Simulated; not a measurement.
# YRh: varying the input

Aim: change settings of a sound input for YRh at random, sound and unsound, see how each run ends, and step back from each failure until it runs.

Program: an electronic-structure code. Level of theory: DFT PBE, scalar-relativistic, plane waves, PAW for the reference; the trials change it, as their inputs show. These are calculated values, not measurements.

8 further runs of the same task are left out: 2 for a broken database entry, 1 for a known fault of the program, 3 that didn't finish, 2 set aside as unsound or not needed.

## 1. The structure to begin with

Symmetry: Pm-3m, No. 221, cubic system. The conventional cell has a = 3.407 Å, b = 3.407 Å, c = 3.407 Å, α = 90.00°, β = 90.00°, γ = 90.00°. Y (site symmetry m-3m) is surrounded by 8 Rh at 2.95 Å. Around Rh (site symmetry m-3m) lie 8 Y at 2.95 Å.

Coordinates:

```cif
data_structure
_symmetry_space_group_name_H-M 'P 1'
_symmetry_Int_Tables_number 1
_cell_length_a 3.4070
_cell_length_b 3.4070
_cell_length_c 3.4070
_cell_angle_alpha 90.000
_cell_angle_beta 90.000
_cell_angle_gamma 90.000
_cell_volume 39.55
loop_
_atom_site_label
_atom_site_type_symbol
_atom_site_fract_x
_atom_site_fract_y
_atom_site_fract_z
_atom_site_occupancy
Y1 Y 0.50000 0.50000 0.50000 1
Rh1 Rh 0.00000 0.00000 0.00000 1
```

The structure comes from the Crystallography Open Database; it is used as listed.

## 2. The reference input

The input, input.yaml:

```yaml
crystal:
  lattice:
    - [3.407, 0.0, 0.0]
    - [0.0, 3.407, 0.0]
    - [0.0, 0.0, 3.407]
  atoms:
    - { symbol: "Y", position: [0.5, 0.5, 0.5] }
    - { symbol: Rh, position: [0.0, 0.0, 0.0] }
basis:
  ecutwfc: 420
kpoints:
  mp_grid: { grid: [4, 4, 4] }
hamiltonian:
  xc: pbe
scf:
  occupations: { method: gaussian, width: 0.1 }
output:
  forces: true
  stress: true
  eigenvalues: true
```

Its results, from an earlier run: -5126.4409 eV/atom at zero smearing, pressure 4.60 GPa, largest force 0.000 eV/Å, no gap on the mesh, in 6 SCF cycles and 2.1 s.

Settings here are deliberately varied, not converged. Energies are extrapolated to zero smearing. Many trials also carry a cap on SCF cycles, which stays when other changes are undone.

## 3. Trial 1

Edit input.yaml of step 2 so:

```diff
@@ -9,5 +9,5 @@
 basis:
-  ecutwfc: 420
+  ecutwfc: "15 Ha"
 kpoints:
-  mp_grid: { grid: [4, 4, 4] }
+  mp_grid: { grid: [2, 2, 2] }
 hamiltonian:
@@ -16,2 +16,5 @@
   occupations: { method: gaussian, width: 0.1 }
+  mixing: { beta: 0.17, preconditioner: kerker_dos }
+  eigensolver: { real_solve: false }
+  max_iter: 75
 output:
@@ -20 +23,3 @@
   eigenvalues: true
+magnetization:
+  spin_polarized: true
```

Command:

```sh
> dft run input.yaml --threads 1 --pin off --max-ram 1331MiB --backend cpu --events-out ev --progress --plain --runs-dir out
```

Output, shortened:

```text
Warning: basis.ecutwfc = 408.17079368981996 eV is below the records' recommended 420 eV, and the density's cutoff is lower with it unless basis.ecutrho_ratio is high enough to keep the records' density cutoff: compare with a run at a higher cutoff
Warning: RAYON_NUM_THREADS=1 ignored (pool sized by the plan → 1); use --threads N
band count auto-derived: 20 (N_el = 28.0; filled up to band 14; 18 by the electrons, moments and atoms)
[...]
Pseudopotentials: kind: paw
Pseudopotential: Y, paw, valence charge 11, recommended cutoff 420 eV (normal), Y.paw
Pseudopotential: Rh, paw, valence charge 17, recommended cutoff 420 eV (normal), Rh.paw
Functional definition: PBE
[...]
Crystal: 2 atoms, lattice volume = 39.547 Å³
Basis set: ecut = 408.17079368981996 eV, 739 PW (Γ), exchange–correlation on 48×48×48 points (8 copies of the dense FFT grid, shifted against one another)
Bands: 20, of which v1, the nominal top of the filled ones, is band 14 counted from 1 (13 counted from 0)
Symmetry: 48 space group operations
Space group: Pm-3m (ITA 221), of the structure as read, at distance tolerance 3.4e-5 Å
k-points: 4 of 8
[...]
spin=Collinear: DOS-adaptive Kerker preconditioning applied to the charge; magnetization (m = ρ↑ − ρ↓) channel mixes plain (no charge-response kernel on spin).
SCF iter   1: F=—  HF=-10256.169563 eV  |F-HF|=—  |Δ(HF+E_count)|=         —  Δρ=1.27e-1 (↑1.27e-1 ↓1.27e-1)  dr2=4.04e1  dr2_m=0.00e0  M=0.000 μB ∫|m|=0.000 μB  β_m=0.17  ethr=3.10e-3  ⟨swp⟩=4.8  Hψ=326  notcnv=0
[...]
SCF iter  22: F=-10252.277010 eV  HF=-10252.277010 eV  |F-HF|=1.09e-11  |Δ(HF+E_count)|=  3.73e-10  Δρ=2.67e-7 (↑1.03e-7 ↓2.67e-7)  dr2=4.22e-11  dr2_m=6.93e-12  M=-0.153 μB ∫|m|=0.172 μB  ethr=2.55e-12  ⟨swp⟩=2.1  Hψ=308  notcnv=0
[...]
SCF converged after 22 iterations
Magnetization: -0.1531 μB (13.9235 up, 14.0765 down)
Absolute magnetization: 0.1717 μB (∫|ρ↑−ρ↓|, with the PAW one-centre terms)
Spin contamination: 0.0110 ħ² per cell (⟨S²⟩ above its minimum at these occupations)
Per-site moments (μB) at R_I (Å): [(-0.08700668383301594, 1.2171012771611027), (0.006696500986302831, 1.2171012771611027)]
Free energy (F): -10252.277010 eV
[...]
E sigma→0 (E₀):  -10252.265953 eV
Entropy (-TS):   -0.022115 eV (-11.057 meV/atom)
Fermi energy:    15.981280 eV
[...]
--- Forces (eV/Å), atoms counted from 1 ---
  atom   1  Y     -0.00000000     0.00000000     0.00000000
  atom   2  Rh     0.00000000     0.00000000     0.00000000
[...]
--- Stress (GPa, compression-positive) ---
        2.290965      -0.000000       0.000000
       -0.000000       2.290965       0.000000
        0.000000      -0.000000       2.290965
  P = ⅓ Tr σ = 2.2910 GPa (22.910 kbar)
--- Band table (eV; the first three rows and the last of 8) ---
  k-point 0 ↑: bands = ["-61.9683", "-29.9218", "-29.9218", "-29.9218", "-26.2667", "-6.0932", "-6.0932", "-6.0932", "9.8341", "11.8947", "11.8947", "14.1770", "14.1770", "14.1770", "18.1159", "18.1159", "21.7320", "21.7320", "21.7320", "23.6635"]
[...]
```

Wall time 4.8 s (1 thread of an x86-64 CPU, shared host); peak memory 0.3 GiB.

The run converges in 22 SCF iterations on 4 irreducible k-points: energy 308 meV per atom above the reference, pressure 2.29 GPa, no gap on the mesh, cell moment -0.15 μB. It warns that the cutoff lies under the recommended one; that no starting moments were given.

## 4. Trial 2

Edit input.yaml of step 2 so:

```diff
@@ -8,2 +8,3 @@
     - { symbol: Rh, position: [0.0, 0.0, 0.0] }
+total_charge: -0.1
 basis:
@@ -11,3 +12,3 @@
 kpoints:
-  mp_grid: { grid: [4, 4, 4] }
+  mp_grid: { grid: [4, 2, 4] }
 hamiltonian:
```

Command:

```sh
> dft run input.yaml --threads 1 --pin off --max-ram 1331MiB --backend cpu --events-out ev --progress --plain --runs-dir out
```

Output, shortened:

```text
Warning: crystal.symmetry: narrowed to the stabiliser of the k-point mesh — unitary ops 48 → 16; excluded 32 operations that carry a point of the 4×2×4 mesh (shift [0, 0, 0]) off the mesh (the run samples exactly the mesh kpoints.mp_grid names, as under crystal.symmetry.detect: false, and [...]
Warning: RAYON_NUM_THREADS=1 ignored (pool sized by the plan → 1); use --threads N
[...]
Pseudopotentials: kind: paw
Pseudopotential: Y, paw, valence charge 11, recommended cutoff 420 eV (normal), Y.paw
Pseudopotential: Rh, paw, valence charge 17, recommended cutoff 420 eV (normal), Rh.paw
Functional definition: PBE
[...]
Crystal: 2 atoms, lattice volume = 39.547 Å³
Basis set: ecut = 420 eV, 751 PW (Γ), exchange–correlation on 48×48×48 points (8 copies of the dense FFT grid, shifted against one another)
Bands: 19, of which v1, the nominal top of the filled ones, is band 14 counted from 1 (13 counted from 0)
Symmetry: 16 space group operations
k-points: 12 of 32
[...]
SCF iter   1: F=—  HF=-10250.954265 eV  |F-HF|=—  |Δ(HF+E_count)|=         —  Δρ=3.27e-2  dr2=6.30e-1  ethr=1.77e-3  ⟨swp⟩=4.7  Hψ=922  notcnv=0
[...]
SCF iter   8: F=-10250.896516 eV  HF=-10250.896516 eV  |F-HF|=3.76e-9  |Δ(HF+E_count)|=   4.91e-8  Δρ=7.08e-6  dr2=8.58e-9  ethr=3.56e-10  ⟨swp⟩=5.6  Hψ=776  notcnv=0
[...]
SCF converged after 8 iterations
Free energy (F): -10250.896516 eV
[...]
E sigma→0 (E₀):  -10250.883827 eV
Entropy (-TS):   -0.025379 eV (-12.689 meV/atom)
Fermi energy:    15.732697 eV
[...]
--- Forces (eV/Å), atoms counted from 1 ---
  atom   1  Y      0.00000000     0.00000000     0.00000000
  atom   2  Rh     0.00000000     0.00000000     0.00000000
[...]
--- Stress (GPa, compression-positive) ---
        2.578242       0.000000       0.000000
        0.000000       7.558424       0.000000
        0.000000       0.000000       2.578242
  P = ⅓ Tr σ = 4.2383 GPa (42.383 kbar)
--- Band table (eV; the first three rows and the last of 12) ---
  k-point 0: bands = ["-62.2425", "-30.1858", "-30.1858", "-30.1213", "-26.4351", "-6.2824", "-6.2473", "-6.2473", "9.7467", "11.7508", "11.7744", "13.9989", "14.0341", "14.0341", "17.8860", "17.9044", "21.5861", "21.5861", "21.6072"]
[...]
```

Wall time 2.3 s (1 thread of an x86-64 CPU, shared host); peak memory 0.31 GiB.

The run converges in 8 SCF iterations on 12 irreducible k-points: pressure 4.24 GPa (with the neutralising background of the charged cell), no gap on the mesh. It warns that the mesh lowers the symmetry.

## 5. Trial 3

The input, input.yaml:

```yaml
crystal:
  lattice:
    - [3.1054339449, 0.0982919256, 0.0064501116]
    - [0.0982919256, 3.5829955951, 0.0067559174]
    - [0.0064501116, 0.0067559174, 3.3904557245]
  atoms:
    - { symbol: "Y", position: [0.5, 0.5, 0.5] }
    - { symbol: Rh, position: [0.0, 0.0, 0.0] }
basis:
  ecutwfc: 420
kpoints:
  mp_grid: { grid: [4, 4, 4] }
hamiltonian:
  xc: blyp
scf:
  occupations: { method: gaussian }
output:
  forces: true
  stress: true
  eigenvalues: true
```

Command:

```sh
> dft run input.yaml --threads 1 --pin off --max-ram 1331MiB --backend cpu --events-out ev --progress --plain --runs-dir out
```

Output, shortened:

```text
Warning: RAYON_NUM_THREADS=1 ignored (pool sized by the plan → 1); use --threads N
[...]
Pseudopotentials: kind: paw
Pseudopotential: Y, paw, valence charge 11, recommended cutoff 420 eV (normal), Y.paw
Pseudopotential: Rh, paw, valence charge 17, recommended cutoff 420 eV (normal), Rh.paw
Functional definition: BLYP
[...]
Crystal: 2 atoms, lattice volume = 37.692 Å³
Basis set: ecut = 420 eV, 727 PW (Γ), exchange–correlation on 48×48×48 points (8 copies of the dense FFT grid, shifted against one another)
Bands: 18, of which v1, the nominal top of the filled ones, is band 14 counted from 1 (13 counted from 0)
Symmetry: 2 space group operations
Space group: P-1 (ITA 2), of the structure as read, at distance tolerance 3.4e-5 Å
k-points: 36 of 64
[...]
SCF iter   1: F=—  HF=-10279.753352 eV  |F-HF|=—  |Δ(HF+E_count)|=         —  Δρ=2.32e-2  dr2=2.81e-1  ethr=1.77e-3  ⟨swp⟩=4.3  Hψ=2635  notcnv=0
[...]
SCF iter   7: F=-10279.710149 eV  HF=-10279.710149 eV  |F-HF|=4.14e-9  |Δ(HF+E_count)|=   1.71e-7  Δρ=9.69e-6  dr2=1.89e-8  ethr=3.57e-10  ⟨swp⟩=5.1  Hψ=2594  notcnv=0
[...]
SCF converged after 7 iterations
Free energy (F): -10279.710149 eV
[...]
E sigma→0 (E₀):  -10279.701881 eV
Entropy (-TS):   -0.016535 eV (-8.268 meV/atom)
Fermi energy:    17.069736 eV
[...]
--- Forces (eV/Å), atoms counted from 1 ---
  atom   1  Y      0.00000000     0.00000000     0.00000000
  atom   2  Rh     0.00000000     0.00000000     0.00000000
[...]
--- Stress (GPa, compression-positive) ---
       17.016881      -1.487292      -0.094923
       -1.487292      15.242539      -0.010106
       -0.094923      -0.010107      14.315610
  P = ⅓ Tr σ = 15.5250 GPa (155.250 kbar)
--- Band table (eV; the first three rows and the last of 36) ---
  k-point 0: bands = ["-60.8438", "-28.7853", "-28.7586", "-28.7380", "-25.2456", "-5.1088", "-5.0252", "-4.8477", "11.2237", "12.9564", "13.0721", "14.9276", "15.4740", "15.7488", "18.6403", "19.9261", "22.9111", "23.1680"]
[...]
```

It took 3.8 s on 1 thread of an x86-64 CPU, shared host; peak memory 0.32 GiB.

The run converges in 7 SCF iterations on 36 irreducible k-points: pressure 15.53 GPa, no gap on the mesh.

## 6. Trial 4

Edit input.yaml of step 2 so:

```diff
@@ -11,3 +11,3 @@
 kpoints:
-  mp_grid: { grid: [4, 4, 4] }
+  mp_grid: { grid: [2, 2, 2] }
 hamiltonian:
@@ -16,2 +16,3 @@
   occupations: { method: gaussian, width: 0.1 }
+  convergence: { dr2_threshold: "1e-9 eV" }
 output:
```

Command:

```sh
> dft run input.yaml --threads 1 --pin off --max-ram 1331MiB --backend cpu --events-out ev --progress --plain --runs-dir out
```

Output, shortened:

```text
Warning: output.stress: scf.convergence.dr2_threshold = 1e-9 eV is looser than the 2e-10 eV advised for a printed stress (1e-10 eV for each atom of the cell: 2). What an SCF threshold leaves in a stress goes as its square root, and in the free energy as the threshold itself, and one [...]
Warning: RAYON_NUM_THREADS=1 ignored (pool sized by the plan → 1); use --threads N
[...]
Pseudopotentials: kind: paw
Pseudopotential: Y, paw, valence charge 11, recommended cutoff 420 eV (normal), Y.paw
Pseudopotential: Rh, paw, valence charge 17, recommended cutoff 420 eV (normal), Rh.paw
Functional definition: PBE
[...]
Crystal: 2 atoms, lattice volume = 39.547 Å³
Basis set: ecut = 420 eV, 751 PW (Γ), exchange–correlation on 48×48×48 points (8 copies of the dense FFT grid, shifted against one another)
Bands: 18, of which v1, the nominal top of the filled ones, is band 14 counted from 1 (13 counted from 0)
Symmetry: 48 space group operations
Space group: Pm-3m (ITA 221), of the structure as read, at distance tolerance 3.4e-5 Å
k-points: 4 of 8
[...]
SCF iter   1: F=—  HF=-10252.314498 eV  |F-HF|=—  |Δ(HF+E_count)|=         —  Δρ=2.39e-2  dr2=2.58e-1  ethr=1.77e-3  ⟨swp⟩=4.5  Hψ=288  notcnv=0
[...]
SCF iter   7: F=-10252.274491 eV  HF=-10252.274491 eV  |F-HF|=1.66e-10  |Δ(HF+E_count)|=   4.27e-8  Δρ=1.66e-6  dr2=7.53e-10  ethr=3.57e-12  ⟨swp⟩=4.0  Hψ=289  notcnv=0
[...]
SCF converged after 7 iterations
Free energy (F): -10252.274491 eV
[...]
E sigma→0 (E₀):  -10252.261348 eV
Entropy (-TS):   -0.026288 eV (-13.144 meV/atom)
Fermi energy:    16.027885 eV
[...]
--- Forces (eV/Å), atoms counted from 1 ---
  atom   1  Y     -0.00000000    -0.00000000     0.00000000
  atom   2  Rh     0.00000000     0.00000000     0.00000000
[...]
--- Stress (GPa, compression-positive) ---
        2.854931       0.000000      -0.000000
        0.000000       2.854931       0.000000
       -0.000000       0.000000       2.854931
  P = ⅓ Tr σ = 2.8549 GPa (28.549 kbar)
--- Band table (eV) ---
  k-point 0: bands = ["-61.9071", "-29.8616", "-29.8616", "-29.8616", "-26.3336", "-6.1636", "-6.1636", "-6.1636", "9.8000", "11.8913", "11.8913", "14.2197", "14.2197", "14.2197", "18.0237", "18.0237", "21.6901", "21.6901"]
[...]
```

It took 1.3 s on 1 thread of an x86-64 CPU, shared host; peak memory 0.29 GiB.

The run converges in 7 SCF iterations on 4 irreducible k-points: energy 310 meV per atom above the reference, pressure 2.85 GPa, no gap on the mesh. It warns that the typed SCF threshold is loose for the stress.

(Continued in part 2 of 2.)
